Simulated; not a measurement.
# Sb²⁺ in [Kr] 4d10 5s2 5p1: an all-electron calculation

Aim: the levels, the sizes of the orbitals and the parts of the energy of the antimony ion Sb2+.

The numbers are computed with a radial shooting solver on a logarithmic mesh, Libxc functionals (Dirac Kohn-Sham, XLYP, spin-unpolarised, spherical densities, point nucleus; open shells are shared between the two j in proportion to 2j + 1), except any that are marked as measured or tabulated.

### Step 1. The system

| Property | Result |
| --- | --- |
| element | antimony (Z = 51) |
| charge | +2 |
| electrons | 49 |
| configuration | [Kr] 4d10 5s2 5p1 |

Outer shells as boxes (Hund's rule):

Sb²⁺
```
[Kr] core
4d [↑↓][↑↓][↑↓][↑↓][↑↓]
5s [↑↓]
5p [↑ ][  ][  ]
```

### Step 2. The calculation

The run's settings:

```text
Z 51
configuration [Kr] 4d10 5s2 5p1 6s0 4f0 5d0 6p0
relativity Dirac
functional xlyp
spin unpolarised
j_filling average
nucleus point
c 137.035999084
```

Started as:

```console
$ python run_ks.py task.json out
```

All runs below come from this command, one after another.

**Question.** What will this run give?

As calculated:

```
                        quantity                   value
                    total energy     -6483.81605 hartree
exchange-correlation share of it                  2.64 %
                            −T/E                  1.0553
          highest occupied level       5p3/2, -19.825 eV
    most extended occupied level  5p3/2, <r> = 2.54 bohr
 radius at density 0.001 e/bohr³               3.89 bohr
    maxima of the radial density                       4
         ionisation energy, NIST        25.324 (exp.) eV
```

5 principal shells are occupied and 4 maxima appear in the radial density; where shells overlap, one shows as a shoulder or not at all. −T/E is 1.055: with relativity the kinetic term as defined here no longer equals −E. Minus the highest eigenvalue, 19.825 eV, is 78 % of the tabulated ionisation energy (25.324 eV); the potential of a semilocal functional falls off too fast, so its top eigenvalue is too shallow. Spin polarisation and multiplet splitting are left out. Sharing an open shell by 2j + 1 raises it above the true ground level by a part of the spin-orbit splitting, which enters the differences from NIST.

**Sources of the measured values.**

NIST reports: ionisation energy of Sb²⁺ 25.3235 eV.

Cost: the run behind this took 0.17 s on one thread (processor not recorded).
